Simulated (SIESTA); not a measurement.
Input of a SIESTA 5.4.2 run:

File RuW.fdf:

```
SystemName                      RuW
SystemLabel                     RuW
NumberOfSpecies                 2
NumberOfAtoms                   2
%block ChemicalSpeciesLabel
  1  74 W
  2  44 Ru
%endblock ChemicalSpeciesLabel

LatticeConstant                 1.0 Ang
%block LatticeVectors
     2.7668085886     0.0000000000     0.0000000000
    -1.3834042943     2.3961265251     0.0000000000
     0.0000000000     0.0000000000     4.4622399400
%endblock LatticeVectors
AtomicCoordinatesFormat         Fractional
%block AtomicCoordinatesAndAtomicSpecies
     0.6666666667     0.3333333333     0.0000000000  1  W
     0.0000000000     0.0000000000     0.5000000000  2  Ru
%endblock AtomicCoordinatesAndAtomicSpecies

%block kgrid.MonkhorstPack
   11   0   0  0.0
    0  11   0  0.0
    0   0   6  0.0
%endblock kgrid.MonkhorstPack
XC.Functional                   LDA
XC.Authors                      PW92
PAO.BasisSize                   DZP
PAO.EnergyShift                 0.003 Ry
Mesh.Cutoff                     800 Ry
OccupationFunction              FD
ElectronicTemperature           0.05 eV
MaxSCFIterations                120
SCF.MustConverge                false
SCF.Mixer.Method                Pulay
SCF.Mixer.Weight                0.25
SCF.Mixer.History               8
SCF.DM.Tolerance                5.0e-05
SCF.H.Tolerance                 1.0e-03 eV
WriteForces                     true
Charge.Mulliken                 end
BandLinesScale                  ReciprocalLatticeVectors
%block BandLines
    1    0.000000   0.000000   0.000000  \Gamma
   11    0.500000   0.000000   0.000000  M
    7    0.333333   0.333333   0.000000  K
   13    0.000000   0.000000   0.000000  \Gamma
    6    0.000000   0.000000   0.500000  A
   11    0.500000   0.000000   0.500000  L
    7    0.333333   0.333333   0.500000  H
   13    0.000000   0.000000   0.500000  A
    1    0.500000   0.000000   0.500000  L
    6    0.500000   0.000000   0.000000  M
    1    0.333333   0.333333   0.000000  K
    6    0.333333   0.333333   0.500000  H
%endblock BandLines
%block PAO.Basis
  W 5
  n=5 0 2
    3.045 0.000
  n=6 0 2
    7.565 0.000
  n=5 1 2
    3.655 0.000
  n=6 1 1
    7.565
  n=5 2 2
    6.615 0.000
  Ru 5
  n=4 0 2
    3.003 0.000
  n=5 0 2
    8.463 0.000
  n=4 1 2
    3.442 0.000
  n=5 1 1
    8.463
  n=4 2 2
    5.937 0.000
%endblock PAO.Basis
```

Potentials or basis: PseudoDojo 0.4 standard (LDA files), DZP (energy shift 0.003 Ry; two zetas on semicore shells).

Run with:

```bash
$ siesta RuW.fdf > RuW.out 2>&1
```

(1) What does it give for the band gap on the k mesh?

(2) Predict the pressure.

## Answers

(1) none (metal or under the smearing width).

(2) -7.9 GPa.

Caveat: short orbitals over semicore shells can move pressures by several GPa; spin-orbit coupling is left out, which moves the levels of the heavy elements; the basis of atomic orbitals isn't converged, which shifts pressures, moduli and gaps.

Cost: the LDA band structure behind this (2 atoms in its input) took 84 s of wall time on one thread of Intel Xeon 6975P-C (Granite Rapids). The host was shared with other jobs.
